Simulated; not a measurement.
# BH₆NSSi: a spread of methods and bases, part 2 of 2

Gaussian basis; the settings change from run to run. The steps go on from the part before.

## Step 7: BHLYP/def2-TZVP

This run has charge -1, multiplicity 2, restricted open-shell orbitals.

Contents of in.yaml:

```yaml
crystal:
  periodic: [false, false, false]
  atoms:
    - {symbol: Si, position_ang: [-1.508809, 0.158475, -0.769531]}
    - {symbol: N, position_ang: [0.092281, -0.417590, -0.401939]}
    - {symbol: B, position_ang: [0.920608, 0.049230, 0.632196]}
    - {symbol: S, position_ang: [2.568357, -0.666176, 0.872667]}
    - {symbol: H, position_ang: [-2.495718, -0.950065, -0.679404]}
    - {symbol: H, position_ang: [-1.836207, 1.217506, 0.211748]}
    - {symbol: H, position_ang: [-1.564697, 0.703185, -2.152021]}
    - {symbol: H, position_ang: [0.454767, -1.155767, -0.991185]}
    - {symbol: H, position_ang: [0.541381, 0.919325, 1.356462]}
    - {symbol: H, position_ang: [2.911236, 0.090676, 1.923907]}
basis:
  gaussian: {orbitals: def2-TZVP}
total_charge: -1
magnetization: {spin_polarized: false, initial_magnetization: 1}
hamiltonian: {xc: {name: BHLYP}}
output: {forces: true}
```

Run with:

```
$ dft run in.yaml --threads 2 --pin off --events-out ev --progress --plain --max-ram 4352MiB
```

The log of the run, shortened:

```text
Functional definition: BHLYP
  name "BHLYP"
  cite "Becke, J. Chem. Phys. 98, 1372 (1993) doi:10.1063/1.464304"
  cite "Becke, Phys. Rev. A 38, 3098 (1988) doi:10.1103/PhysRevA.38.3098"
  cite "Lee, Yang & Parr, Phys. Rev. B 37, 785 (1988) doi:10.1103/PhysRevB.37.785"
[...]
1214 factors; their error is unknown
[...]
mean field -20977.78254291 eV, -770.9192892003 hartree, gradient 1.2e-5 eV, S^2 0.750000; 7 other end points of the search recorded, 0 dependent functions left out
[...]
reference -20977.78274316 eV, -770.9192965592 hartree; 25, 24 occupied and 147, 148 virtual orbitals, 1214 factors
Total energy: -20977.78274316 eV, -770.9192965592 hartree
Atom 0 at    -1.508809     0.158475    -0.769531 Å, force    -0.809536     0.027064    -0.484525 eV/Å
Atom 1 at     0.092281    -0.417590    -0.401939 Å, force     0.519797     0.454107     0.830571 eV/Å
Atom 2 at     0.920608     0.049230     0.632196 Å, force    -0.500396    -0.170720    -0.492643 eV/Å
Atom 3 at     2.568357    -0.666176     0.872667 Å, force    -0.037004    -0.352120    -0.412249 eV/Å
Atom 4 at    -2.495718    -0.950065    -0.679404 Å, force     0.072208     0.085695    -0.001878 eV/Å
Atom 5 at    -1.836207     1.217506     0.211748 Å, force     0.179007    -0.103684    -0.003700 eV/Å
Atom 6 at    -1.564697     0.703185    -2.152021 Å, force     0.001498    -0.034838     0.107492 eV/Å
Atom 7 at     0.454767    -1.155767    -0.991185 Å, force     0.029678    -0.115988    -0.111378 eV/Å
Atom 8 at     0.541381     0.919325     1.356462 Å, force     0.230650    -0.202839    -0.082821 eV/Å
Atom 9 at     2.911236     0.090676     1.923907 Å, force     0.314097     0.413323     0.651132 eV/Å
Dipole moment:     0.469026     0.081016     0.382359 e Å
```

It took 22 s on 2 threads of Arm Neoverse V1, shared host; peak memory 0.71 GiB.

Largest force 1.080 eV/Å.

## Step 8: rPW86-PBE/pcseg-2

Options: charge +1, multiplicity 2, density fitting with cc-pVTZ-jkfit.

in.yaml: that of step 7 with these lines changed.

```diff
@@ -14,6 +14,5 @@
 basis:
-  gaussian: {orbitals: def2-TZVP}
-total_charge: -1
-magnetization: {spin_polarized: false, initial_magnetization: 1}
-hamiltonian: {xc: {name: BHLYP}}
-output: {forces: true}
+  gaussian: {orbitals: pcseg-2, fitting: {mean_field: cc-pVTZ-jkfit}}
+total_charge: 1
+magnetization: {spin_polarized: true, initial_magnetization: 1}
+hamiltonian: {xc: {name: rPW86-PBE}}
```

The command is unchanged.

The log of the run:

```text
Functional definition: rPW86-PBE
  name "rPW86-PBE"
  cite "Murray, Lee & Langreth, J. Chem. Theory Comput. 5, 2754 (2009) doi:10.1021/ct900365q"
  cite "Perdew, Burke & Ernzerhof, Phys. Rev. Lett. 77, 3865 (1996) doi:10.1103/PhysRevLett.77.3865"
  parent pbe
  exchange = rpw86_x
  correlation = pbe_c
580 factors; integrals over basis functions are off by at most 9.0e-1 eV
mean field evaluation 1: about -20972.4588 eV, gradient 7.2e1 eV
mean field evaluation 2: about -20807.7174 eV, gradient 1.5e2 eV
mean field evaluation 4: about -20988.2811 eV, gradient 2.8e1 eV
mean field evaluation 8: about -20995.2577 eV, gradient 9.9e-1 eV
mean field evaluation 16: about -20995.2618 eV, gradient 4.3e-4 eV
mean field evaluation 32: about -20994.9805 eV, gradient 4.0e0 eV
mean field -20995.26182409 eV, -771.5616409356 hartree, gradient 8.9e-5 eV, S^2 0.757004; 3 other end points of the search recorded, 0 dependent functions left out
reference -20995.26196338 eV, -771.5616460545 hartree; 24, 23 occupied and 188, 189 virtual orbitals, 580 factors
Total energy: -20995.26196338 eV, -771.5616460545 hartree
```

It took 15 s on 2 threads of Arm Neoverse V1, shared host.

⟨S²⟩ 0.757.

## Step 9: PBE-QIDH/6-31G

Options: charge -1, multiplicity 2, coordinates scaled by 1.05, a point charge of -1.00 e beside it, the search for lower states set to full.

Contents of in.yaml:

```yaml
crystal:
  periodic: [false, false, false]
  atoms:
    - {symbol: Si, position_ang: [-1.584250, 0.166399, -0.808007]}
    - {symbol: N, position_ang: [0.096895, -0.438470, -0.422035]}
    - {symbol: B, position_ang: [0.966639, 0.051691, 0.663806]}
    - {symbol: S, position_ang: [2.696775, -0.699485, 0.916300]}
    - {symbol: H, position_ang: [-2.620503, -0.997569, -0.713374]}
    - {symbol: H, position_ang: [-1.928018, 1.278381, 0.222335]}
    - {symbol: H, position_ang: [-1.642931, 0.738345, -2.259622]}
    - {symbol: H, position_ang: [0.477506, -1.213555, -1.040744]}
    - {symbol: H, position_ang: [0.568450, 0.965291, 1.424285]}
    - {symbol: H, position_ang: [3.056798, 0.095210, 2.020102]}
basis:
  gaussian: {orbitals: 6-31G, point_charges: [{charge: -1.00, position_ang: [7.820, -0.807, 0.303]}]}
total_charge: -1
magnetization: {spin_polarized: true, initial_magnetization: 1}
hamiltonian: {xc: {name: PBE-QIDH}}
scf: {lower_state_search: full}
```

Same command.

The log of the run, shortened:

```text
Functional definition: PBE-QIDH
  name "PBE-QIDH"
  cite "Brémond, Sancho-García, Pérez-Jiménez & Adamo, J. Chem. Phys. 141, 031101 (2014) doi:10.1063/1.4890314"
  cite "Perdew, Burke & Ernzerhof, Phys. Rev. Lett. 77, 3865 (1996) doi:10.1103/PhysRevLett.77.3865"
[...]
730 factors; integrals over basis functions are off by at most 2.8e-4 eV
[...]
mean field -20949.59860966 eV, -769.8835487570 hartree, gradient 8.1e-6 eV, S^2 0.755787; 5 other end points of the search recorded, 0 dependent functions left out
12 core orbitals not correlated: weight in the atoms' cores, before any rotation towards them, 1.000 or more for the frozen orbitals, at most 0.000 for the correlated occupied ones
reference -20949.59862346 eV, -769.8835492644 hartree; 13, 12 occupied and 31, 32 virtual orbitals, 730 factors
second order -9.29777296 eV of doubles, -0.00000000 eV of singles
Total energy: -20952.69788112 eV, -769.9974448823 hartree
```

It took 6 s on 2 threads of Arm Neoverse V1, shared host.

⟨S²⟩ 0.756.

## Step 10: HSE06/ANO-RCC-VTZP

This run has multiplicity 3, D3(BJ) with three-body dispersion.

Contents of in.yaml:

```yaml
crystal:
  periodic: [false, false, false]
  atoms:
    - {symbol: Si, position_ang: [-1.508809, 0.158475, -0.769531]}
    - {symbol: N, position_ang: [0.092281, -0.417590, -0.401939]}
    - {symbol: B, position_ang: [0.920608, 0.049230, 0.632196]}
    - {symbol: S, position_ang: [2.568357, -0.666176, 0.872667]}
    - {symbol: H, position_ang: [-2.495718, -0.950065, -0.679404]}
    - {symbol: H, position_ang: [-1.836207, 1.217506, 0.211748]}
    - {symbol: H, position_ang: [-1.564697, 0.703185, -2.152021]}
    - {symbol: H, position_ang: [0.454767, -1.155767, -0.991185]}
    - {symbol: H, position_ang: [0.541381, 0.919325, 1.356462]}
    - {symbol: H, position_ang: [2.911236, 0.090676, 1.923907]}
basis:
  gaussian: {orbitals: ANO-RCC-VTZP}
magnetization: {spin_polarized: true, initial_magnetization: 2}
hamiltonian: {xc: {name: HSE06}, dispersion: d3bjatm}
output: {forces: true}
```

Same command.

The log of the run:

```text
Functional definition: HSE06
  name "HSE06"
  cite "Heyd, Scuseria & Ernzerhof, J. Chem. Phys. 118, 8207 (2003) doi:10.1063/1.1564060"
  cite "Krukau, Vydrov, Izmaylov & Scuseria, J. Chem. Phys. 125, 224106 (2006) doi:10.1063/1.2404663"
  cite "Heyd & Scuseria, J. Chem. Phys. 120, 7274 (2004) doi:10.1063/1.1668634"
  cite "Ernzerhof & Perdew, J. Chem. Phys. 109, 3313 (1998) doi:10.1063/1.476928"
  cite "Perdew, Burke & Ernzerhof, Phys. Rev. Lett. 77, 3865 (1996) doi:10.1103/PhysRevLett.77.3865"
  parent pbe
  parameter a = 0.25
  parameter omega = 0.11/bohr
  # The whole range is PBE's own exchange, as in plane waves. The composition of these papers is wPBEh.
  exchange = pbe_x - a*pbe_x_sr(omega) + a*exact_x_sr(omega)
  correlation = pbe_c
1580 factors; their error is unknown
125 factors; integrals over basis functions are off by at most 3.2e-6 eV
mean field evaluation 1: about -21002.6222 eV, gradient 4.6e1 eV
mean field evaluation 2: about -20954.3796 eV, gradient 9.6e1 eV
mean field evaluation 4: about -21010.7806 eV, gradient 1.6e1 eV
mean field evaluation 8: about -21012.4184 eV, gradient 2.0e-1 eV
mean field evaluation 16: about -21012.5775 eV, gradient 4.7e-4 eV
mean field evaluation 32: about -21011.5062 eV, gradient 1.1e1 eV
mean field evaluation 64: about -21012.5334 eV, gradient 3.8e-1 eV
mean field -21012.57752814 eV, -772.1979813227 hartree, gradient 8.2e-7 eV, S^2 2.010625; 7 other end points of the search recorded, 0 dependent functions left out
the calculation of the forces begins
reference -21012.57762323 eV, -772.1979848170 hartree; 25, 23 occupied and 187, 189 virtual orbitals, 1580 factors
Total energy: -21012.72819816 eV, -772.2035183437 hartree
Relativity: scalar
Atom 0 at    -1.508809     0.158475    -0.769531 Å, force    -0.029791     0.182009     0.185586 eV/Å
Atom 1 at     0.092281    -0.417590    -0.401939 Å, force    -1.455494    -1.610870    -2.687646 eV/Å
Atom 2 at     0.920608     0.049230     0.632196 Å, force     0.453144     2.264081     2.783204 eV/Å
Atom 3 at     2.568357    -0.666176     0.872667 Å, force     0.873495    -0.645579    -0.165516 eV/Å
Atom 4 at    -2.495718    -0.950065    -0.679404 Å, force     0.020926    -0.076860    -0.012082 eV/Å
Atom 5 at    -1.836207     1.217506     0.211748 Å, force    -0.002890    -0.043048    -0.048941 eV/Å
Atom 6 at    -1.564697     0.703185    -2.152021 Å, force     0.050097    -0.022403    -0.058065 eV/Å
Atom 7 at     0.454767    -1.155767    -0.991185 Å, force    -0.125304    -0.035011    -0.115633 eV/Å
Atom 8 at     0.541381     0.919325     1.356462 Å, force     0.177182    -0.046167     0.059567 eV/Å
Atom 9 at     2.911236     0.090676     1.923907 Å, force     0.038637     0.033848     0.059525 eV/Å
Dipole moment:     0.155563    -0.257137    -0.186537 e Å
```

Wall time 84 s (2 threads of Arm Neoverse V1, shared host); peak memory 1.4 GiB.

Largest force 3.616 eV/Å, dipole 1.70 D, ⟨S²⟩ 2.011.

## Step 11: All runs side by side

| level | charge | multiplicity | geometry | functions | energy (eV) | time |
| --- | --- | --- | --- | --- | --- | --- |
| r2SCANh/6-31G* | 0 | 1 | relaxed | 80 | -20975.179 | 1.2 s |
| wB97M-V/6-31G* | 0 | 3 | relaxed | 80 | -20969.548 | 27 s |
| wB97X/def2-SVP | 0 | 1 | relaxed | 94 | -21012.999 | 9 s |
| PBE0/def2-mTZVP | 0 | 1 | relaxed | 100 | -20970.291 | 1.5 s |
| wPBEh/cc-pVTZ-DK | 0 | 1 | relaxed | 212 | -21019.301 | 21 s |
| BHLYP/def2-TZVP | -1 | 2 | relaxed | 172 | -20977.783 | 22 s |
| rPW86-PBE/pcseg-2 | 1 | 2 | relaxed | 212 | -20995.262 | 15 s |
| PBE-QIDH/6-31G | -1 | 2 | scaled, point charge | 56 | -20952.698 | 6 s |
| HSE06/ANO-RCC-VTZP | 0 | 3 | relaxed | 212 | -21012.728 | 84 s |

## Step 12: Outcome

The summary covers parts 1 to 2.

```
                                         quantity                     value
                                             runs                         9
                                         quickest     r2SCANh/6-31G*, 1.2 s
                                          slowest  HSE06/ANO-RCC-VTZP, 84 s
spread of total energies, same state and geometry                   49.0 eV
                  dipole, same state and geometry            0.74 to 0.79 D
```

**Reading.** HSE06/ANO-RCC-VTZP took 70 times as long as r2SCANh/6-31G*. The jobs differ in tasks and options as well as level. The totals spread over 49 eV; they can't be compared across methods or bases. Some of these runs are scalar-relativistic and others not, which shifts the totals of all-electron atoms past neon by eV; core potentials, where a basis has them, take the core out of the total altogether. At the PBE0-D4/def2-TZVP geometry and in the same state, runs without warnings or point charges leave forces up to 0.35 eV/Å (wB97X/def2-SVP).
